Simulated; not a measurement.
# CH₆SSi₂: a spread of methods and bases

Aim: run CH₆SSi₂ under a spread of inputs, and see what each costs and gives.

Program: an electronic-structure code, Gaussian basis. Level of theory: the settings change from run to run. These are calculated values, not measurements.

**1. The geometry**

The geometry comes from an earlier relaxation with PBE0-D4 in a triple-zeta def2 set; it is a stationary point, not always the lowest conformer.

SMILES `[SiH3][SiH]1CS1`, 10 atoms, charge 0, spin multiplicity 1.

Atoms are counted from 1 here; the program's logs count them from 0.

Bond lengths: Si1–Si2 2.326 Å, Si1–H5 1.485 Å, Si1–H6 1.488 Å, Si1–H7 1.486 Å, Si2–C3 1.850 Å, Si2–S4 2.099 Å, Si2–H8 1.484 Å, C3–S4 1.851 Å, C3–H9 1.086 Å, C3–H10 1.086 Å. Angles: Si2–Si1–H5 107.7°, Si2–Si1–H6 110.8°, Si2–Si1–H7 110.1°, H5–Si1–H6 109.6°, H5–Si1–H7 109.8°, H6–Si1–H7 108.7°, Si1–Si2–C3 118.8°, Si1–Si2–S4 116.5°, Si1–Si2–H8 117.6°, C3–Si2–S4 55.5°, C3–Si2–H8 116.8°, S4–Si2–H8 117.0°, Si2–C3–S4 69.1°, Si2–C3–H9 119.1°, Si2–C3–H10 120.0°, S4–C3–H9 113.4°, S4–C3–H10 113.5°, H9–C3–H10 113.6° and more.

**2. PBE-QIDH/aug-cc-pVTZ**

Set apart from the defaults: charge +1, multiplicity 2, density fitting with def2-universal-jkfit, a grid of angular degree 23.

Input file in.yaml:

```yaml
crystal:
  periodic: [false, false, false]
  atoms:
    - {symbol: Si, position_ang: [-1.386286, 0.779338, -0.837631]}
    - {symbol: Si, position_ang: [-0.108753, -0.724127, 0.393751]}
    - {symbol: C, position_ang: [1.643762, -0.286221, 0.791270]}
    - {symbol: S, position_ang: [1.568979, -1.537288, -0.570337]}
    - {symbol: H, position_ang: [-0.452704, 1.677086, -1.564795]}
    - {symbol: H, position_ang: [-2.261979, 1.585956, 0.055348]}
    - {symbol: H, position_ang: [-2.240063, 0.048350, -1.810201]}
    - {symbol: H, position_ang: [-0.816802, -1.597148, 1.362815]}
    - {symbol: H, position_ang: [2.089209, -0.668649, 1.704876]}
    - {symbol: H, position_ang: [2.047835, 0.671502, 0.478004]}
basis:
  gaussian: {orbitals: aug-cc-pVTZ, fitting: {mean_field: def2-universal-jkfit}, final_grid: {core_spheres: 8, valence_spheres: 7, degree: 23}}
total_charge: 1
magnetization: {spin_polarized: true, initial_magnetization: 1}
hamiltonian: {xc: {name: PBE-QIDH}}
output: {forces: true}
```

Command:

```console
$ dft run in.yaml --threads 2 --pin off --events-out ev --progress --plain --max-ram 4352MiB
```

What it wrote, cut to the lines that bear on the results:

```text
Functional definition: PBE-QIDH
  name "PBE-QIDH"
  cite "Brémond, Sancho-García, Pérez-Jiménez & Adamo, J. Chem. Phys. 141, 031101 (2014) doi:10.1063/1.4890314"
  cite "Perdew, Burke & Ernzerhof, Phys. Rev. Lett. 77, 3865 (1996) doi:10.1103/PhysRevLett.77.3865"
[...]
567 factors; integrals over basis functions are off by at most 1.1e0 eV
[...]
mean field -27693.29910329 eV, -1017.7099708535 hartree, gradient 7.7e-6 eV, S^2 0.761090; 2 other end points of the search recorded, 0 dependent functions left out
16 core orbitals not correlated: weight in the atoms' cores, before any rotation towards them, 1.000 or more for the frozen orbitals, at most 0.000 for the correlated occupied ones
reference -27693.29911755 eV, -1017.7099713775 hartree; 12, 11 occupied and 306, 307 virtual orbitals, 567 factors
second order -17.24683142 eV of doubles, -0.00000000 eV of singles
[...]
Total energy: -27699.04806136 eV, -1017.9212411657 hartree
Atom 0 at    -1.386286     0.779338    -0.837631 Å, force    -0.630583     0.720742    -0.918457 eV/Å
Atom 1 at    -0.108753    -0.724127     0.393751 Å, force    -1.511929     0.863332     1.276066 eV/Å
Atom 2 at     1.643762    -0.286221     0.791270 Å, force    -0.527442    -0.029830    -0.000707 eV/Å
Atom 3 at     1.568979    -1.537288    -0.570337 Å, force     1.349930    -0.351870    -0.241658 eV/Å
Atom 4 at    -0.452704     1.677086    -1.564795 Å, force     0.072963    -0.195717     0.155230 eV/Å
Atom 5 at    -2.261979     1.585956     0.055348 Å, force     0.303069    -0.294881     0.178739 eV/Å
Atom 6 at    -2.240063     0.048350    -1.810201 Å, force     0.227013    -0.118206     0.201006 eV/Å
Atom 7 at    -0.816802    -1.597148     1.362815 Å, force     0.339882    -0.202534    -0.239637 eV/Å
Atom 8 at     2.089209    -0.668649     1.704876 Å, force     0.239424    -0.199888    -0.236254 eV/Å
Atom 9 at     2.047835     0.671502     0.478004 Å, force     0.137674    -0.191148    -0.174329 eV/Å
Dipole moment:     0.277410    -0.140111     0.233787 e Å
```

Run time: 26 s. Hardware: 2 threads of Intel Xeon 6975P-C, shared host; peak memory 1.4 GiB.

Largest force 2.159 eV/Å, ⟨S²⟩ 0.761.

**3. r2SCAN/aug-pcseg-2**

Options: unrestricted orbitals, atoms shaken by 0.03 Å, the search for lower states set to light.

Input file in.yaml:

```yaml
crystal:
  periodic: [false, false, false]
  atoms:
    - {symbol: Si, position_ang: [-1.382854, 0.814793, -0.798779]}
    - {symbol: Si, position_ang: [-0.086368, -0.709512, 0.386087]}
    - {symbol: C, position_ang: [1.706494, -0.230788, 0.813119]}
    - {symbol: S, position_ang: [1.558077, -1.556288, -0.528174]}
    - {symbol: H, position_ang: [-0.415745, 1.682395, -1.592194]}
    - {symbol: H, position_ang: [-2.280251, 1.565663, 0.056020]}
    - {symbol: H, position_ang: [-2.258352, 0.039880, -1.818426]}
    - {symbol: H, position_ang: [-0.826598, -1.593632, 1.349359]}
    - {symbol: H, position_ang: [2.085993, -0.669747, 1.717965]}
    - {symbol: H, position_ang: [2.033393, 0.712779, 0.457084]}
basis:
  gaussian: {orbitals: aug-pcseg-2}
magnetization: {spin_polarized: true, initial_magnetization: 0}
hamiltonian: {xc: {name: r2SCAN}}
scf: {lower_state_search: light}
output: {forces: true}
```

Same command.

What it wrote, cut to the lines that bear on the results:

```text
Functional definition: r2SCAN
  name "r2SCAN"
  cite "Furness, Kaplan, Ning, Perdew & Sun, J. Phys. Chem. Lett. 11, 8208 (2020) doi:10.1021/acs.jpclett.0c02405"
  cite "Furness, Kaplan, Ning, Perdew & Sun, J. Phys. Chem. Lett. 11, 9248 (2020) doi:10.1021/acs.jpclett.0c03077"
  parent r2scan
[...]
1564 factors; their error is unknown
[...]
mean field -27724.03678893 eV, -1018.8395599660 hartree, gradient 4.8e-5 eV, S^2 0.000000; 0 other end points of the search recorded, 0 dependent functions left out
[...]
reference -27724.03682248 eV, -1018.8395611991 hartree; 28, 28 occupied and 306, 306 virtual orbitals, 1564 factors
Total energy: -27724.03682248 eV, -1018.8395611991 hartree
Atom 0 at    -1.382854     0.814793    -0.798779 Å, force     0.253512    -0.734521    -1.555578 eV/Å
Atom 1 at    -0.086368    -0.709512     0.386087 Å, force    -0.067070     0.217157     0.724030 eV/Å
Atom 2 at     1.706494    -0.230788     0.813119 Å, force    -1.770802    -1.465002    -0.407614 eV/Å
Atom 3 at     1.558077    -1.556288    -0.528174 Å, force     0.663030     0.118120    -0.225949 eV/Å
Atom 4 at    -0.415745     1.682395    -1.592194 Å, force    -0.465449    -0.217321     0.404366 eV/Å
Atom 5 at    -2.280251     1.565663     0.056020 Å, force    -0.316284     0.462544     0.401911 eV/Å
Atom 6 at    -2.258352     0.039880    -1.818426 Å, force     0.547059     0.492181     0.649167 eV/Å
Atom 7 at    -0.826598    -1.593632     1.349359 Å, force     0.176881     0.225055    -0.122692 eV/Å
Atom 8 at     2.085993    -0.669747     1.717965 Å, force     0.378386     0.277984     0.238397 eV/Å
Atom 9 at     2.033393     0.712779     0.457084 Å, force     0.600738     0.623803    -0.106039 eV/Å
Dipole moment:    -0.165219     0.256463     0.223052 e Å
```

It took 14 s on 2 threads of Intel Xeon 6975P-C, shared host; peak memory 0.76 GiB.

Largest force 2.334 eV/Å, dipole 1.82 D, ⟨S²⟩ 0.000.

**4. wPBEh/def2-SVPD**

Options: charge -1, multiplicity 2, relativity set to none.

Input file in.yaml:

```yaml
crystal:
  periodic: [false, false, false]
  atoms:
    - {symbol: Si, position_ang: [-1.386286, 0.779338, -0.837631]}
    - {symbol: Si, position_ang: [-0.108753, -0.724127, 0.393751]}
    - {symbol: C, position_ang: [1.643762, -0.286221, 0.791270]}
    - {symbol: S, position_ang: [1.568979, -1.537288, -0.570337]}
    - {symbol: H, position_ang: [-0.452704, 1.677086, -1.564795]}
    - {symbol: H, position_ang: [-2.261979, 1.585956, 0.055348]}
    - {symbol: H, position_ang: [-2.240063, 0.048350, -1.810201]}
    - {symbol: H, position_ang: [-0.816802, -1.597148, 1.362815]}
    - {symbol: H, position_ang: [2.089209, -0.668649, 1.704876]}
    - {symbol: H, position_ang: [2.047835, 0.671502, 0.478004]}
basis:
  gaussian: {orbitals: def2-SVPD}
total_charge: -1
magnetization: {spin_polarized: true, initial_magnetization: 1}
hamiltonian: {xc: {name: wPBEh}, pseudopotentials: {relativity: none}}
```

The command is unchanged.

What it wrote, cut to the lines that bear on the results:

```text
Functional definition: wPBEh
  name "wPBEh"
  cite "Heyd, Scuseria & Ernzerhof, J. Chem. Phys. 118, 8207 (2003) doi:10.1063/1.1564060"
  cite "Krukau, Vydrov, Izmaylov & Scuseria, J. Chem. Phys. 125, 224106 (2006) doi:10.1063/1.2404663"
  cite "Heyd & Scuseria, J. Chem. Phys. 120, 7274 (2004) doi:10.1063/1.1668634"
  cite "Ernzerhof & Perdew, J. Chem. Phys. 109, 3313 (1998) doi:10.1063/1.476928"
  cite "Perdew, Burke & Ernzerhof, Phys. Rev. Lett. 77, 3865 (1996) doi:10.1103/PhysRevLett.77.3865"
  parent pbe
[...]
1318 factors; their error is unknown
182 factors; integrals over basis functions are off by at most 8.5e-7 eV
[...]
mean field -27705.31623721 eV, -1018.1515923795 hartree, gradient 2.1e-5 eV, S^2 0.753491; 6 other end points of the search recorded, 0 dependent functions left out
reference -27705.31629758 eV, -1018.1515945982 hartree; 29, 28 occupied and 114, 115 virtual orbitals, 1318 factors
Total energy: -27705.31629758 eV, -1018.1515945982 hartree
```

Run time: 9 s. Hardware: 2 threads of Intel Xeon 6975P-C, shared host; peak memory 0.69 GiB.

⟨S²⟩ 0.753.

**5. wB97/x2c-TZVPPall**

Set apart from the defaults: relativity set to none, high accuracy.

in.yaml: that of step 4 with these lines changed.

```diff
@@ -14,5 +14,4 @@
 basis:
-  gaussian: {orbitals: def2-SVPD}
-total_charge: -1
-magnetization: {spin_polarized: true, initial_magnetization: 1}
-hamiltonian: {xc: {name: wPBEh}, pseudopotentials: {relativity: none}}
+  gaussian: {orbitals: x2c-TZVPPall}
+hamiltonian: {xc: {name: wB97}, pseudopotentials: {relativity: none}}
+accuracy: high
```

The command is unchanged.

What it wrote, cut to the lines that bear on the results:

```text
Functional definition: wB97
  name "wB97"
  cite "Chai & Head-Gordon, J. Chem. Phys. 128, 084106 (2008) doi:10.1063/1.2834918"
  cite "Becke, J. Chem. Phys. 107, 8554 (1997) doi:10.1063/1.475007"
[...]
  # The coefficients of nought are those of the uniform gas.
[...]
      + integral(e_c_pw_opposite_spin*poly(b97_u_opposite, 1, cos1, cos2, cos3, cos4))
4145 factors; integrals over basis functions are off by at most 1.5e-8 eV
828 factors; integrals over basis functions are off by at most 2.3e-9 eV
[...]
mean field -27716.79511706 eV, -1018.5734334336 hartree, gradient 4.1e-8 eV, S^2 0.000000; 0 other end points of the search recorded, 0 dependent functions left out
reference -27716.79511590 eV, -1018.5734333909 hartree; 28, 28 occupied and 213, 213 virtual orbitals, 4145 factors
WARN: the results are in doubt because the basis set is contracted for relativity, which is off
Total energy: -27716.79511590 eV, -1018.5734333909 hartree
In doubt: the basis set is contracted for relativity, which is off
```

Wall time 25 s (2 threads of Intel Xeon 6975P-C, shared host); peak memory 1.9 GiB.

**6. revPBE0/def2-mTZVPP**

in.yaml: that of step 5 with these lines changed.

```diff
@@ -14,4 +14,3 @@
 basis:
-  gaussian: {orbitals: x2c-TZVPPall}
-hamiltonian: {xc: {name: wB97}, pseudopotentials: {relativity: none}}
-accuracy: high
+  gaussian: {orbitals: def2-mTZVPP}
+hamiltonian: {xc: {name: revPBE0}}
```

Launched as before.

What it wrote, cut to the lines that bear on the results:

```text
Functional definition: revPBE0
  name "revPBE0"
  cite "Zhang & Yang, Phys. Rev. Lett. 80, 890 (1998) doi:10.1103/PhysRevLett.80.890"
  cite "Adamo & Barone, J. Chem. Phys. 110, 6158 (1999) doi:10.1063/1.478522"
  cite "Perdew, Burke & Ernzerhof, Phys. Rev. Lett. 77, 3865 (1996) doi:10.1103/PhysRevLett.77.3865"
[...]
1302 factors; their error is unknown
[...]
mean field -27721.04430309 eV, -1018.7295881400 hartree, gradient 2.4e-5 eV, S^2 0.000000; 0 other end points of the search recorded, 0 dependent functions left out
reference -27721.04434467 eV, -1018.7295896679 hartree; 28, 28 occupied and 102, 102 virtual orbitals, 1302 factors
Total energy: -27721.04434467 eV, -1018.7295896679 hartree
```

It took 1.2 s on 2 threads of Intel Xeon 6975P-C, shared host; peak memory 0.27 GiB.

**7. RPBE/def2-SVP**

Set apart from the defaults: atoms shaken by 0.08 Å.

Input file in.yaml:

```yaml
crystal:
  periodic: [false, false, false]
  atoms:
    - {symbol: Si, position_ang: [-1.489716, 0.719460, -0.616969]}
    - {symbol: Si, position_ang: [0.045775, -0.763539, 0.331574]}
    - {symbol: C, position_ang: [1.627652, -0.317391, 0.704889]}
    - {symbol: S, position_ang: [1.475041, -1.409298, -0.607591]}
    - {symbol: H, position_ang: [-0.466321, 1.667928, -1.435909]}
    - {symbol: H, position_ang: [-2.284065, 1.594838, -0.098017]}
    - {symbol: H, position_ang: [-2.219628, 0.093659, -1.887135]}
    - {symbol: H, position_ang: [-0.732272, -1.709579, 1.363597]}
    - {symbol: H, position_ang: [2.103376, -0.639698, 1.710706]}
    - {symbol: H, position_ang: [2.068581, 0.779778, 0.489307]}
basis:
  gaussian: {orbitals: def2-SVP}
hamiltonian: {xc: {name: RPBE}}
output: {forces: true}
```

The command is unchanged.

What it wrote, cut to the lines that bear on the results:

```text
Functional definition: RPBE
  name "RPBE"
  cite "Hammer, Hansen & Nørskov, Phys. Rev. B 59, 7413 (1999) doi:10.1103/PhysRevB.59.7413"
  cite "Perdew, Burke & Ernzerhof, Phys. Rev. Lett. 77, 3865 (1996) doi:10.1103/PhysRevLett.77.3865"
[...]
1103 factors; their error is unknown
[...]
mean field -27710.78486945 eV, -1018.3525609077 hartree, gradient 2.3e-5 eV, S^2 0.000000; 0 other end points of the search recorded, 0 dependent functions left out
[...]
reference -27710.78490504 eV, -1018.3525622158 hartree; 28, 28 occupied and 70, 70 virtual orbitals, 1103 factors
Total energy: -27710.78490504 eV, -1018.3525622158 hartree
Atom 0 at    -1.489716     0.719460    -0.616969 Å, force     4.188522    -2.804459    -5.209185 eV/Å
Atom 1 at     0.045775    -0.763539     0.331574 Å, force   -12.557295     1.034668     4.897739 eV/Å
Atom 2 at     1.627652    -0.317391     0.704889 Å, force     6.000238     5.179830     4.336873 eV/Å
Atom 3 at     1.475041    -1.409298    -0.607591 Å, force     7.002682    -5.049126    -6.887504 eV/Å
Atom 4 at    -0.466321     1.667928    -1.435909 Å, force    -0.655872    -0.677843     0.699309 eV/Å
Atom 5 at    -2.284065     1.594838    -0.098017 Å, force    -3.661277     3.580990     2.918195 eV/Å
Atom 6 at    -2.219628     0.093659    -1.887135 Å, force     0.345623     0.160709     1.090569 eV/Å
Atom 7 at    -0.732272    -1.709579     1.363597 Å, force     0.700603     0.611938    -0.709526 eV/Å
Atom 8 at     2.103376    -0.639698     1.710706 Å, force    -0.465115    -0.015650    -1.294916 eV/Å
Atom 9 at     2.068581     0.779778     0.489307 Å, force    -0.898108    -2.021058     0.158446 eV/Å
Dipole moment:     0.034391     0.051710     0.265583 e Å
```

Run time: 0.95 s. Hardware: 2 threads of Intel Xeon 6975P-C, shared host.

Largest force 13.518 eV/Å, dipole 1.31 D.

**8. PBE0-DH/cc-pVTZ-DK**

This run has the search for lower states set to off.

Input file in.yaml:

```yaml
crystal:
  periodic: [false, false, false]
  atoms:
    - {symbol: Si, position_ang: [-1.386286, 0.779338, -0.837631]}
    - {symbol: Si, position_ang: [-0.108753, -0.724127, 0.393751]}
    - {symbol: C, position_ang: [1.643762, -0.286221, 0.791270]}
    - {symbol: S, position_ang: [1.568979, -1.537288, -0.570337]}
    - {symbol: H, position_ang: [-0.452704, 1.677086, -1.564795]}
    - {symbol: H, position_ang: [-2.261979, 1.585956, 0.055348]}
    - {symbol: H, position_ang: [-2.240063, 0.048350, -1.810201]}
    - {symbol: H, position_ang: [-0.816802, -1.597148, 1.362815]}
    - {symbol: H, position_ang: [2.089209, -0.668649, 1.704876]}
    - {symbol: H, position_ang: [2.047835, 0.671502, 0.478004]}
basis:
  gaussian: {orbitals: cc-pVTZ-DK}
hamiltonian: {xc: {name: PBE0-DH}}
scf: {lower_state_search: off}
output: {forces: true}
```

Launched as before.

What it wrote, cut to the lines that bear on the results:

```text
Functional definition: PBE0-DH
  name "PBE0-DH"
  cite "Brémond & Adamo, J. Chem. Phys. 135, 024106 (2011) doi:10.1063/1.3604569"
  cite "Perdew, Burke & Ernzerhof, Phys. Rev. Lett. 77, 3865 (1996) doi:10.1103/PhysRevLett.77.3865"
[...]
1231 factors; integrals over basis functions are off by at most 8.7e-4 eV
[...]
mean field -27773.91057292 eV, -1020.6723877221 hartree, gradient 7.7e-6 eV, S^2 0.000000; 0 other end points of the search recorded, 0 dependent functions left out
16 core orbitals not correlated: weight in the atoms' cores, before any rotation towards them, 1.000 or more for the frozen orbitals, at most 0.000 for the correlated occupied ones
reference -27773.91059509 eV, -1020.6723885367 hartree; 12, 12 occupied and 188, 188 virtual orbitals, 1231 factors
second order -20.15732178 eV of doubles, -0.00000000 eV of singles
[...]
Atom 1 at    -0.108753    -0.724127     0.393751 Å, force    -0.043620     0.004911     0.076177 eV/Å
Atom 2 at     1.643762    -0.286221     0.791270 Å, force     0.087841     0.084184     0.097066 eV/Å
Atom 3 at     1.568979    -1.537288    -0.570337 Å, force     0.048785    -0.021322    -0.012305 eV/Å
Atom 4 at    -0.452704     1.677086    -1.564795 Å, force    -0.043896    -0.039386     0.032501 eV/Å
Atom 5 at    -2.261979     1.585956     0.055348 Å, force     0.042415    -0.038180    -0.039087 eV/Å
Atom 6 at    -2.240063     0.048350    -1.810201 Å, force     0.038855     0.034194     0.045016 eV/Å
Atom 7 at    -0.816802    -1.597148     1.362815 Å, force     0.035483     0.031638    -0.046905 eV/Å
Atom 8 at     2.089209    -0.668649     1.704876 Å, force    -0.062735     0.040495    -0.139197 eV/Å
Atom 9 at     2.047835     0.671502     0.478004 Å, force    -0.057228    -0.141672     0.031153 eV/Å
Dipole moment:    -0.213128     0.248146     0.214675 e Å
Checks for a lower state left out: starts, cluster_reference, orbital_swaps, neighbouring_geometries, increment
```

Run time: 11 s. Hardware: 2 threads of Intel Xeon 6975P-C, shared host; peak memory 0.7 GiB.

Largest force 0.158 eV/Å, dipole 1.88 D.

**9. PBE0/def2-TZVPD**

This run has D3(BJ) dispersion, high accuracy.

in.yaml: that of step 8 with these lines changed.

```diff
@@ -14,5 +14,5 @@
 basis:
-  gaussian: {orbitals: cc-pVTZ-DK}
-hamiltonian: {xc: {name: PBE0-DH}}
-scf: {lower_state_search: off}
+  gaussian: {orbitals: def2-TZVPD}
+hamiltonian: {xc: {name: PBE0}, dispersion: d3bj}
+accuracy: high
 output: {forces: true}
```

The command is unchanged.

What it wrote, cut to the lines that bear on the results:

```text
Functional definition: PBE0
  name "PBE0"
  cite "Adamo & Barone, J. Chem. Phys. 110, 6158 (1999) doi:10.1063/1.478522"
  cite "Perdew, Burke & Ernzerhof, Phys. Rev. Lett. 77, 3865 (1996) doi:10.1103/PhysRevLett.77.3865"
  parent pbe
[...]
3747 factors; integrals over basis functions are off by at most 3.5e-9 eV
[...]
mean field -27714.84737130 eV, -1018.5018550971 hartree, gradient 3.7e-8 eV, S^2 0.000000; 0 other end points of the search recorded, 0 dependent functions left out
[...]
reference -27714.84737587 eV, -1018.5018552650 hartree; 28, 28 occupied and 195, 195 virtual orbitals, 3747 factors
Total energy: -27715.08513753 eV, -1018.5105928449 hartree
Atom 0 at    -1.386286     0.779338    -0.837631 Å, force    -0.001591     0.002540    -0.003995 eV/Å
Atom 1 at    -0.108753    -0.724127     0.393751 Å, force    -0.009707     0.014308     0.006899 eV/Å
Atom 2 at     1.643762    -0.286221     0.791270 Å, force    -0.006258     0.002500     0.005605 eV/Å
Atom 3 at     1.568979    -1.537288    -0.570337 Å, force     0.011712    -0.011512    -0.007861 eV/Å
Atom 4 at    -0.452704     1.677086    -1.564795 Å, force    -0.000296    -0.002289     0.001812 eV/Å
Atom 5 at    -2.261979     1.585956     0.055348 Å, force     0.001509    -0.002140     0.000399 eV/Å
Atom 6 at    -2.240063     0.048350    -1.810201 Å, force     0.001370     0.000377     0.002199 eV/Å
Atom 7 at    -0.816802    -1.597148     1.362815 Å, force     0.002980    -0.002401    -0.001844 eV/Å
Atom 8 at     2.089209    -0.668649     1.704876 Å, force     0.001382    -0.000353    -0.002633 eV/Å
Atom 9 at     2.047835     0.671502     0.478004 Å, force    -0.001101    -0.001031    -0.000580 eV/Å
Dipole moment:    -0.200674     0.240716     0.208932 e Å
```

Wall time 18 s (2 threads of Intel Xeon 6975P-C, shared host); peak memory 1.4 GiB.

Largest force 0.019 eV/Å, dipole 1.81 D.

**10. The runs in one table**

```
               level  charge  multiplicity  geometry  functions  energy (eV)    time
PBE-QIDH/aug-cc-pVTZ       1             2   relaxed        334   -27699.048    26 s
  r2SCAN/aug-pcseg-2       0             1    shaken        334   -27724.037    14 s
     wPBEh/def2-SVPD      -1             2   relaxed        143   -27705.316     9 s
   wB97/x2c-TZVPPall       0             1   relaxed        241   -27716.795    25 s
 revPBE0/def2-mTZVPP       0             1   relaxed        130   -27721.044   1.2 s
       RPBE/def2-SVP       0             1    shaken         98   -27710.785  0.95 s
  PBE0-DH/cc-pVTZ-DK       0             1   relaxed        216   -27776.430    11 s
     PBE0/def2-TZVPD       0             1   relaxed        223   -27715.085    18 s
```

**11. Results**

```
                                         quantity                       value
                                             runs                           8
                                         quickest       RPBE/def2-SVP, 0.95 s
                                          slowest  PBE-QIDH/aug-cc-pVTZ, 26 s
spread of total energies, same state and geometry                     61.3 eV
                  dipole, same state and geometry              1.81 to 1.88 D
```

Run time spans a factor of 27, from RPBE/def2-SVP to PBE-QIDH/aug-cc-pVTZ. The jobs differ in tasks and options as well as level. The totals spread over 61 eV; they can't be compared across methods or bases. Some of these runs are scalar-relativistic and others not, which shifts the totals of all-electron atoms past neon by eV; core potentials, where a basis has them, take the core out of the total altogether. At the PBE0-D4/def2-TZVP geometry and in the same state, runs without warnings or point charges leave forces up to 0.16 eV/Å (PBE0-DH/cc-pVTZ-DK), against 13.5 eV/Å where the atoms were moved.
